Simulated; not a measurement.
**BGeH4 (doublet): the correlation ladder at distance Ge1–B2 = 3.691 Å, cc-pVDZ**

Aim: climb from Hartree-Fock through coupled cluster and multireference methods for BGeH4 (doublet) at one geometry and basis, and see what each rung misses.

Method: cc-pVDZ, core rule «outside noble gas», up to 15 orbitals frozen; program: unnamed code, Gaussian basis.

Plan: UHF; CCSD(T) on ROHF; CCSD(T) on UHF; BCCD(T) on ROHF; CISD; CCSDT(Q) on ROHF; CCSDT(Q) on UHF; CASSCF and MRCISD+Q, 3 electrons in 3 orbitals; CASSCF and NEVPT2, 3 electrons in 3 orbitals; CASSCF and MRCISD+Q, 9 electrons in 9 orbitals; CASSCF and NEVPT2, 9 electrons in 9 orbitals.

19 further runs of the same task are left out: 1 for a mislabelled method, 15 that didn't finish, 3 set aside as unsound or not needed.

## (1) What is computed

The geometry derives from a PBE0/def2-TZVP stationary point (not a proven minimum). One bond is set to the value named and the two fragments are kept rigid. No spin-orbit coupling is included. The filled d shell of Ge may be among the frozen orbitals whatever the setting's name suggests; the logs give the count.

6 atoms, charge 0, spin multiplicity 2.

Atoms are counted from 1 here; the program's logs count them from 0.

Bond lengths: Ge1–H3 1.536 Å, Ge1–H4 1.536 Å, B2–H5 1.193 Å, B2–H6 1.193 Å. Angles: H3–Ge1–H4 109.7°, H5–B2–H6 121.9°.

In the tables R marks a restricted open-shell determinant and U an unrestricted one; 'frontier' is the active space of 9 electrons in 9 orbitals; 'pair' is the active space of 3 electrons in 3 orbitals; energies count from the table's Hartree-Fock row.

## (2) UHF

in.yaml reads:

```yaml
crystal:
  periodic: [false, false, false]
  atoms:
    - {symbol: Ge, position_ang: [0.000000, 0.000000, 0.534147]}
    - {symbol: B, position_ang: [0.000000, 0.000000, -3.156853]}
    - {symbol: H, position_ang: [0.000000, 1.255258, 1.418794]}
    - {symbol: H, position_ang: [0.000000, -1.255258, 1.418794]}
    - {symbol: H, position_ang: [0.000000, 1.042369, -3.736262]}
    - {symbol: H, position_ang: [0.000000, -1.042369, -3.736262]}
basis:
  gaussian: {orbitals: cc-pVDZ}
magnetization: {spin_polarized: true, initial_magnetization: 1}
hamiltonian: {xc: hf}
output: {orbitals: {seedname: orbitals}}
```

Launch:

```
dft run in.yaml --threads 1 --pin off --events-out ev --progress --plain --max-ram 2393MiB
```

Log:

```text
Functional definition: HF
  name "HF"
  cite "Fock, Z. Phys. 61, 126 (1930) doi:10.1007/BF01340294"
  parent pbe
  exchange = exact_x
  correlation = 0
632 factors; integrals over basis functions are off by at most 1.2e-3 eV
mean field evaluation 1: about -57201.8216 eV, gradient 9.1e0 eV
mean field evaluation 2: about -57201.8430 eV, gradient 9.2e0 eV
mean field evaluation 4: about -57203.2247 eV, gradient 1.2e0 eV
mean field evaluation 8: about -57203.2599 eV, gradient 6.1e-2 eV
mean field evaluation 16: about -57203.2600 eV, gradient 3.0e-3 eV
mean field evaluation 32: about -57203.4618 eV, gradient 2.9e-4 eV
mean field evaluation 64: about -57203.4332 eV, gradient 5.4e-1 eV
mean field evaluation 96: about -57202.1908 eV, gradient 2.5e-1 eV
mean field -57203.46175986 eV, -2102.1884457757 hartree, gradient 2.3e-5 eV, S^2 1.289275; 3 other end points of the search recorded, 0 dependent functions left out
reference -57203.46175986 eV, -2102.1884457757 hartree; 21, 20 occupied and 40, 41 virtual orbitals, 632 factors
Total energy: -57203.46175986 eV, -2102.1884457757 hartree
```

Run time: 3.2 s. Hardware: 1 thread of Arm Neoverse V1, shared host.

From the report: ⟨S²⟩ of the determinant 1.289 (pure doublet: 0.75). The determinant is far from a pure spin state, so its energy mixes those of several spin states (harmless only where they are near-degenerate, as at dissociation).

## (3) CCSD(T) on ROHF

Edit in.yaml of step 2 so:

```diff
@@ -11,4 +11,4 @@
   gaussian: {orbitals: cc-pVDZ}
-magnetization: {spin_polarized: true, initial_magnetization: 1}
-hamiltonian: {xc: hf}
-output: {orbitals: {seedname: orbitals}}
+magnetization: {spin_polarized: false, initial_magnetization: 1}
+correlation: {method: ccsd_t, electrons: outside_noble_gas}
+output: {forces: true}
```

The command is unchanged.

Log (excerpt; [...] marks lines left out):

```text
Functional definition: HF
  name "HF"
  cite "Fock, Z. Phys. 61, 126 (1930) doi:10.1007/BF01340294"
  parent pbe
[...]
632 factors; integrals over basis functions are off by at most 1.2e-3 eV
[...]
mean field -57203.22080216 eV, -2102.1795907437 hartree, gradient 2.5e-6 eV, S^2 0.750000; 8 other end points of the search recorded, 0 dependent functions left out
[...]
determinant -57203.22080216 eV, -2102.1795907437 hartree, with singles and doubles -57208.64415742 eV, -2102.3788953736 hartree
determinant -57202.01398375 eV, -2102.1352409853 hartree, with singles and doubles -57207.60385489 eV, -2102.3406649607 hartree
determinant -57201.57471782 eV, -2102.1190982598 hartree, with singles and doubles -57208.01744231 eV, -2102.3558640180 hartree
determinant -57203.00676621 eV, -2102.1717250675 hartree, with singles and doubles -57208.63949569 eV, -2102.3787240579 hartree
[...]
second order -4.13428840 eV of doubles, -0.02555140 eV of singles
cycle   1  -5.42340271 eV  change    4.0e-6 eV  update   4.7e-6
[...]
cycle   5  -5.42339932 eV  change   -5.6e-7 eV  update   2.9e-7
perturbative correction -0.09390893 eV, -0.0034510894 hartree
[...]
Total energy: -57208.73811040 eV, -2102.3823480819 hartree
Atom 0 at     0.000000     0.000000     0.534147 Å, force     0.000000    -0.000000    -2.268291 eV/Å
Atom 1 at     0.000000     0.000000    -3.156853 Å, force    -0.000000     0.000000    -0.052948 eV/Å
Atom 2 at     0.000000     1.255258     1.418794 Å, force    -0.000000     0.329115     1.228929 eV/Å
Atom 3 at     0.000000    -1.255258     1.418794 Å, force     0.000000    -0.329115     1.228929 eV/Å
Atom 4 at     0.000000     1.042369    -3.736262 Å, force     0.000000     0.523831    -0.068310 eV/Å
Atom 5 at     0.000000    -1.042369    -3.736262 Å, force     0.000000    -0.523831    -0.068310 eV/Å
Dipole moment:     0.000000     0.000000     0.072727 e Å
```

Run time: 20 s. Hardware: 1 thread of Arm Neoverse V1, shared host.

From the report: correlation -5.5173 eV; T1 0.014; largest double amplitude 0.10.

## (4) CCSD(T) on UHF

Edit in.yaml of step 3 so:

```diff
@@ -11,3 +11,3 @@
   gaussian: {orbitals: cc-pVDZ}
-magnetization: {spin_polarized: false, initial_magnetization: 1}
+magnetization: {spin_polarized: true, initial_magnetization: 1}
 correlation: {method: ccsd_t, electrons: outside_noble_gas}
```

Same command.

Log (excerpt; [...] marks lines left out):

```text
Functional definition: HF
  name "HF"
  cite "Fock, Z. Phys. 61, 126 (1930) doi:10.1007/BF01340294"
  parent pbe
[...]
632 factors; integrals over basis functions are off by at most 1.2e-3 eV
[...]
mean field -57203.46175986 eV, -2102.1884457757 hartree, gradient 3.0e-6 eV, S^2 1.289275; 20 other end points of the search recorded, 0 dependent functions left out
determinant -57203.46175986 eV, -2102.1884457757 hartree, with singles and doubles -57208.57183236 eV, -2102.3762374765 hartree
determinant -57203.34388862 eV, -2102.1841140878 hartree, with singles and doubles -57208.24071639 eV, -2102.3640691889 hartree
determinant -57202.66017502 eV, -2102.1589880763 hartree, with singles and doubles -57207.88005325 eV, -2102.3508150630 hartree
determinant -57202.31833570 eV, -2102.1464257130 hartree, with singles and doubles -57207.49321380 eV, -2102.3365989755 hartree
[...]
second order -3.85343789 eV of doubles, -0.00000000 eV of singles
cycle   1  -5.16472575 eV  change    4.4e-6 eV  update   6.7e-6
[...]
cycle   7  -5.16472029 eV  change    3.7e-7 eV  update   4.6e-7
perturbative correction -0.09618675 eV, -0.0035347978 hartree
[...]
WARN: the results are in doubt because the forces break the atoms' symmetry
Total energy: -57208.72266690 eV, -2102.3817805435 hartree
Atom 0 at     0.000000     0.000000     0.534147 Å, force     0.068597    -0.000000    -2.308845 eV/Å
Atom 1 at     0.000000     0.000000    -3.156853 Å, force    -0.037237     0.000000    -0.054268 eV/Å
Atom 2 at     0.000000     1.255258     1.418794 Å, force    -0.026320     0.329293     1.252023 eV/Å
Atom 3 at     0.000000    -1.255258     1.418794 Å, force    -0.026320    -0.329293     1.252023 eV/Å
Atom 4 at     0.000000     1.042369    -3.736262 Å, force     0.010640     0.523686    -0.070466 eV/Å
Atom 5 at     0.000000    -1.042369    -3.736262 Å, force     0.010640    -0.523686    -0.070466 eV/Å
Dipole moment:    -0.001652     0.000000     0.079417 e Å
In doubt: the forces break the atoms' symmetry
```

It took 60 s on 1 thread of Arm Neoverse V1, shared host.

From the report: ⟨S²⟩ of the determinant 1.289 (pure doublet: 0.75); correlation -5.2609 eV; T1 0.088; largest double amplitude 0.11. The determinant is far from a pure spin state, so its energy mixes those of several spin states (harmless only where they are near-degenerate, as at dissociation). The program marks this result as in doubt; its last lines say why.

## (5) BCCD(T) on ROHF

Edit in.yaml of step 4 so:

```diff
@@ -11,4 +11,3 @@
   gaussian: {orbitals: cc-pVDZ}
-magnetization: {spin_polarized: true, initial_magnetization: 1}
-correlation: {method: ccsd_t, electrons: outside_noble_gas}
-output: {forces: true}
+magnetization: {spin_polarized: false, initial_magnetization: 1}
+correlation: {method: bccd_t, electrons: outside_noble_gas}
```

The command is unchanged.

Log (excerpt; [...] marks lines left out):

```text
Functional definition: HF
  name "HF"
  cite "Fock, Z. Phys. 61, 126 (1930) doi:10.1007/BF01340294"
  parent pbe
[...]
632 factors; integrals over basis functions are off by at most 1.2e-3 eV
[...]
mean field -57203.22080216 eV, -2102.1795907437 hartree, gradient 2.5e-6 eV, S^2 0.750000; 8 other end points of the search recorded, 0 dependent functions left out
[...]
determinant -57203.22080216 eV, -2102.1795907437 hartree, with singles and doubles -57208.64415742 eV, -2102.3788953736 hartree
determinant -57202.01398375 eV, -2102.1352409853 hartree, with singles and doubles -57207.60385489 eV, -2102.3406649607 hartree
determinant -57201.57471782 eV, -2102.1190982598 hartree, with singles and doubles -57208.01744231 eV, -2102.3558640180 hartree
determinant -57203.00676621 eV, -2102.1717250675 hartree, with singles and doubles -57208.63949569 eV, -2102.3787240579 hartree
determinant -57203.00676621 eV, -2102.1717250675 hartree, with singles and doubles -57208.64335730 eV, -2102.3788659696 hartree
determinant -57203.22080216 eV, -2102.1795907437 hartree, with singles and doubles -57208.64420885 eV, -2102.3788972636 hartree
unrestricted determinant -57203.46175986 eV, -2102.1884457757 hartree, S^2 1.2893
15 core orbitals not correlated: weight in the atoms' cores, before any rotation towards them, 0.999 or more for the frozen orbitals, at most 0.000 for the correlated occupied ones
reference -57203.22080216 eV, -2102.1795907437 hartree; 6, 5 occupied and 40, 41 virtual orbitals, 632 factors
second order -4.13428840 eV of doubles, -0.02555140 eV of singles
cycle   1  -5.42227273 eV  change    1.1e-3 eV  update   1.9e-3
[...]
cycle   6  -5.42107181 eV  change    6.7e-6 eV  update   1.1e-5
perturbative correction -0.09619314 eV, -0.0035350325 hartree
Total energy: -57208.73806710 eV, -2102.3823464906 hartree
```

It took 15 s on 1 thread of Arm Neoverse V1, shared host.

From the report: correlation -5.5173 eV; largest double amplitude 0.10.

## (6) CISD

Edit in.yaml of step 5 so:

```diff
@@ -12,2 +12,2 @@
 magnetization: {spin_polarized: false, initial_magnetization: 1}
-correlation: {method: bccd_t, electrons: outside_noble_gas}
+correlation: {active_space: {ras: {orbitals: [5, 1, 40], electrons: 11, max_holes: 2, max_particles: 2}, fixed_orbitals: true}}
```

Same command.

Log:

```text
Functional definition: HF
  name "HF"
  cite "Fock, Z. Phys. 61, 126 (1930) doi:10.1007/BF01340294"
  parent pbe
  exchange = exact_x
  correlation = 0
632 factors; integrals over basis functions are off by at most 1.2e-3 eV
mean field evaluation 1: about -57201.8275 eV, gradient 1.1e1 eV
mean field evaluation 2: about -57201.8485 eV, gradient 1.1e1 eV
mean field evaluation 4: about -57203.2076 eV, gradient 1.1e0 eV
mean field evaluation 8: about -57203.2199 eV, gradient 2.7e-1 eV
mean field evaluation 16: about -57198.2318 eV, gradient 1.7e1 eV
mean field evaluation 32: about -57201.6276 eV, gradient 2.6e-1 eV
mean field evaluation 64: about -57201.5745 eV, gradient 8.4e-2 eV
mean field -57203.22080216 eV, -2102.1795907437 hartree, gradient 2.5e-6 eV, S^2 0.750000; 7 other end points of the search recorded, 0 dependent functions left out
reference -57203.22080216 eV, -2102.1795907437 hartree; 21, 20 occupied and 40, 41 virtual orbitals, 632 factors
state -57208.19684956 eV, -2102.3624571129 hartree
Total energy: -57208.19684956 eV, -2102.3624571129 hartree
```

Run time: 4.9 s. Hardware: 1 thread of Arm Neoverse V1, shared host.

From the report: 30,388 determinants.

## (7) CCSDT(Q) on ROHF

Edit in.yaml of step 6 so:

```diff
@@ -12,2 +12,2 @@
 magnetization: {spin_polarized: false, initial_magnetization: 1}
-correlation: {active_space: {ras: {orbitals: [5, 1, 40], electrons: 11, max_holes: 2, max_particles: 2}, fixed_orbitals: true}}
+correlation: {method: ccsdt_q, electrons: outside_noble_gas}
```

Launched as before.

Log (excerpt; [...] marks lines left out):

```text
Functional definition: HF
  name "HF"
  cite "Fock, Z. Phys. 61, 126 (1930) doi:10.1007/BF01340294"
  parent pbe
[...]
1173 factors; integrals over basis functions are off by at most 1.5e-7 eV
[...]
mean field -57203.22087133 eV, -2102.1795932855 hartree, gradient 2.5e-6 eV, S^2 0.750000; 9 other end points of the search recorded, 0 dependent functions left out
[...]
determinant -57203.22087133 eV, -2102.1795932855 hartree, with singles and doubles -57208.64422249 eV, -2102.3788977647 hartree
determinant -57202.01406563 eV, -2102.1352439942 hartree, with singles and doubles -57207.60393244 eV, -2102.3406678106 hartree
determinant -57201.57478858 eV, -2102.1191008603 hartree, with singles and doubles -57208.01749952 eV, -2102.3558661204 hartree
determinant -57203.00683308 eV, -2102.1717275250 hartree, with singles and doubles -57208.63956107 eV, -2102.3787264607 hartree
determinant -57203.00683308 eV, -2102.1717275250 hartree, with singles and doubles -57208.64342280 eV, -2102.3788683765 hartree
determinant -57203.22087133 eV, -2102.1795932855 hartree, with singles and doubles -57208.64427395 eV, -2102.3788996558 hartree
unrestricted determinant -57203.46183290 eV, -2102.1884484601 hartree, S^2 1.2893
15 core orbitals not correlated: weight in the atoms' cores, before any rotation towards them, 0.999 or more for the frozen orbitals, at most 0.000 for the correlated occupied ones
reference -57203.22087133 eV, -2102.1795932855 hartree; 6, 5 occupied and 40, 41 virtual orbitals, 1173 factors
second order -4.13432582 eV of doubles, -0.02555146 eV of singles
cycle   1  -5.04795688 eV  change   -8.9e-1 eV  update   7.8e-2
[...]
cycle  23  -5.54383155 eV  change    1.6e-7 eV  update   5.5e-7
perturbative correction -0.00326424 eV, -0.0001199585 hartree
Total energy: -57208.76796711 eV, -2102.3834452957 hartree
```

It took 94 s on 1 thread of Arm Neoverse V1, shared host; peak memory 0.94 GiB.

From the report: correlation -5.5471 eV; T1 0.014; largest double amplitude 0.12.

## (8) CCSDT(Q) on UHF

Edit in.yaml of step 7 so:

```diff
@@ -11,3 +11,3 @@
   gaussian: {orbitals: cc-pVDZ}
-magnetization: {spin_polarized: false, initial_magnetization: 1}
+magnetization: {spin_polarized: true, initial_magnetization: 1}
 correlation: {method: ccsdt_q, electrons: outside_noble_gas}
```

Same command.

Log (excerpt; [...] marks lines left out):

```text
Functional definition: HF
  name "HF"
  cite "Fock, Z. Phys. 61, 126 (1930) doi:10.1007/BF01340294"
  parent pbe
[...]
1173 factors; integrals over basis functions are off by at most 1.5e-7 eV
[...]
mean field -57203.46183290 eV, -2102.1884484601 hartree, gradient 3.3e-6 eV, S^2 1.289280; 20 other end points of the search recorded, 0 dependent functions left out
determinant -57203.46183290 eV, -2102.1884484601 hartree, with singles and doubles -57208.57189620 eV, -2102.3762398226 hartree
determinant -57203.34395858 eV, -2102.1841166586 hartree, with singles and doubles -57208.24077931 eV, -2102.3640715015 hartree
determinant -57202.66025530 eV, -2102.1589910266 hartree, with singles and doubles -57207.88012415 eV, -2102.3508176685 hartree
determinant -57202.31840977 eV, -2102.1464284349 hartree, with singles and doubles -57207.49327868 eV, -2102.3366013598 hartree
[...]
determinant -57203.46183290 eV, -2102.1884484601 hartree, with singles and doubles -57208.62655557 eV, -2102.3782485175 hartree
determinant -57203.34395858 eV, -2102.1841166586 hartree, with singles and doubles -57208.25770582 eV, -2102.3646935390 hartree
determinant -57201.68784371 eV, -2102.1232555596 hartree, with no singles and doubles
determinant -57203.26010819 eV, -2102.1810352135 hartree, with singles and doubles -57208.64477528 eV, -2102.3789180794 hartree
15 core orbitals not correlated: weight in the atoms' cores, before any rotation towards them, 0.999 or more for the frozen orbitals, at most 0.000 for the correlated occupied ones
reference -57203.46183290 eV, -2102.1884484601 hartree; 6, 5 occupied and 40, 41 virtual orbitals, 1173 factors
second order -3.85346961 eV of doubles, -0.00000000 eV of singles
cycle   1  -4.68804900 eV  change   -8.3e-1 eV  update   7.5e-2
[...]
cycle   6  -5.29848519 eV  change   -7.1e-7 eV  update   4.6e-7
perturbative correction -0.00390227 eV, -0.0001434059 hartree
Total energy: -57208.76422037 eV, -2102.3833076053 hartree
```

Run time: 3.4 min. Hardware: 1 thread of Arm Neoverse V1, shared host; peak memory 0.62 GiB.

From the report: ⟨S²⟩ of the determinant 1.289 (pure doublet: 0.75); correlation -5.3024 eV; T1 0.106; largest double amplitude 0.14. The determinant is far from a pure spin state, so its energy mixes those of several spin states (harmless only where they are near-degenerate, as at dissociation).

## (9) CASSCF and MRCISD+Q, 3 electrons in 3 orbitals

Edit in.yaml of step 8 so:

```diff
@@ -11,3 +11,3 @@
   gaussian: {orbitals: cc-pVDZ}
-magnetization: {spin_polarized: true, initial_magnetization: 1}
-correlation: {method: ccsdt_q, electrons: outside_noble_gas}
+magnetization: {spin_polarized: false, initial_magnetization: 1}
+correlation: {method: fic_mrcisd_q, electrons: outside_noble_gas, active_space: {window: {electrons: 3, orbitals: 3}}}
```

Launched as before.

Log (excerpt; [...] marks lines left out):

```text
Functional definition: HF
  name "HF"
  cite "Fock, Z. Phys. 61, 126 (1930) doi:10.1007/BF01340294"
  parent pbe
[...]
632 factors; integrals over basis functions are off by at most 1.2e-3 eV
[...]
mean field -57203.22080216 eV, -2102.1795907437 hartree, gradient 2.5e-6 eV, S^2 0.750000; 7 other end points of the search recorded, 0 dependent functions left out
reference -57203.22080216 eV, -2102.1795907437 hartree; 21, 20 occupied and 40, 41 virtual orbitals, 632 factors
state -57203.72431881 eV, -2102.1980946393 hartree
contracted CI cycle   1: correlation 0.00000000 eV, 0.0000000000 hartree, residual 1.64e1 eV
contracted CI cycle   2: correlation -4.47191773 eV, -0.1643399456 hartree, residual 2.30e0 eV
contracted CI cycle   3: correlation -4.58106056 eV, -0.1683508705 hartree, residual 6.32e-1 eV
[...]
contracted CI cycle   2: correlation -4.49780651 eV, -0.1652913406 hartree, residual 2.12e0 eV
contracted CI cycle   3: correlation -4.59140137 eV, -0.1687308883 hartree, residual 5.02e-1 eV
contracted CI cycle   4: correlation -4.59705608 eV, -0.1689386949 hartree, residual 1.39e-1 eV
contracted CI cycle   5: correlation -4.59750438 eV, -0.1689551695 hartree, residual 4.51e-2 eV
contracted CI cycle   6: correlation -4.59755478 eV, -0.1689570220 hartree, residual 1.61e-2 eV
contracted CI cycle   7: correlation -4.59756119 eV, -0.1689572572 hartree, residual 5.09e-3 eV
contracted CI cycle   8: correlation -4.59756183 eV, -0.1689572808 hartree, residual 1.79e-3 eV
contracted CI cycle   9: correlation -4.59756192 eV, -0.1689572841 hartree, residual 7.47e-4 eV
state -57203.40947653 eV, -2102.1865243989 hartree; corrected -57208.45614649 eV, -2102.3719860990 hartree
state -57203.72431881 eV, -2102.1980946393 hartree; corrected -57208.75723685 eV, -2102.3830509658 hartree
Total energy: -57208.75723685 eV, -2102.3830509658 hartree
```

Run time: 6.5 s. Hardware: 1 thread of Arm Neoverse V1, shared host.

From the report: 4 determinants; active occupations 1.92, 1.00, 0.09.

## (10) CASSCF and NEVPT2, 3 electrons in 3 orbitals

Edit in.yaml of step 9 so:

```diff
@@ -12,2 +12,2 @@
 magnetization: {spin_polarized: false, initial_magnetization: 1}
-correlation: {method: fic_mrcisd_q, electrons: outside_noble_gas, active_space: {window: {electrons: 3, orbitals: 3}}}
+correlation: {method: sc_nevpt2, electrons: outside_noble_gas, active_space: {window: {electrons: 3, orbitals: 3}}}
```

Launched as before.

Log (excerpt; [...] marks lines left out):

```text
Functional definition: HF
  name "HF"
  cite "Fock, Z. Phys. 61, 126 (1930) doi:10.1007/BF01340294"
  parent pbe
[...]
632 factors; integrals over basis functions are off by at most 1.2e-3 eV
[...]
mean field -57203.22080216 eV, -2102.1795907437 hartree, gradient 2.5e-6 eV, S^2 0.750000; 7 other end points of the search recorded, 0 dependent functions left out
reference -57203.22080216 eV, -2102.1795907437 hartree; 21, 20 occupied and 40, 41 virtual orbitals, 632 factors
state -57203.72431881 eV, -2102.1980946393 hartree
state -57203.72431881 eV, -2102.1980946393 hartree; corrected -57207.46922419 eV, -2102.3357173736 hartree
state -57203.40947653 eV, -2102.1865243989 hartree
state -57203.40947653 eV, -2102.1865243989 hartree; corrected -57207.23629557 eV, -2102.3271574046 hartree
state -57203.72431881 eV, -2102.1980946393 hartree; corrected -57207.46922419 eV, -2102.3357173736 hartree
Total energy: -57207.46922419 eV, -2102.3357173736 hartree
```

Run time: 5.5 s. Hardware: 1 thread of Arm Neoverse V1, shared host.

From the report: 4 determinants; active occupations 1.92, 1.00, 0.09.

(Continued in part 2 of 2.)
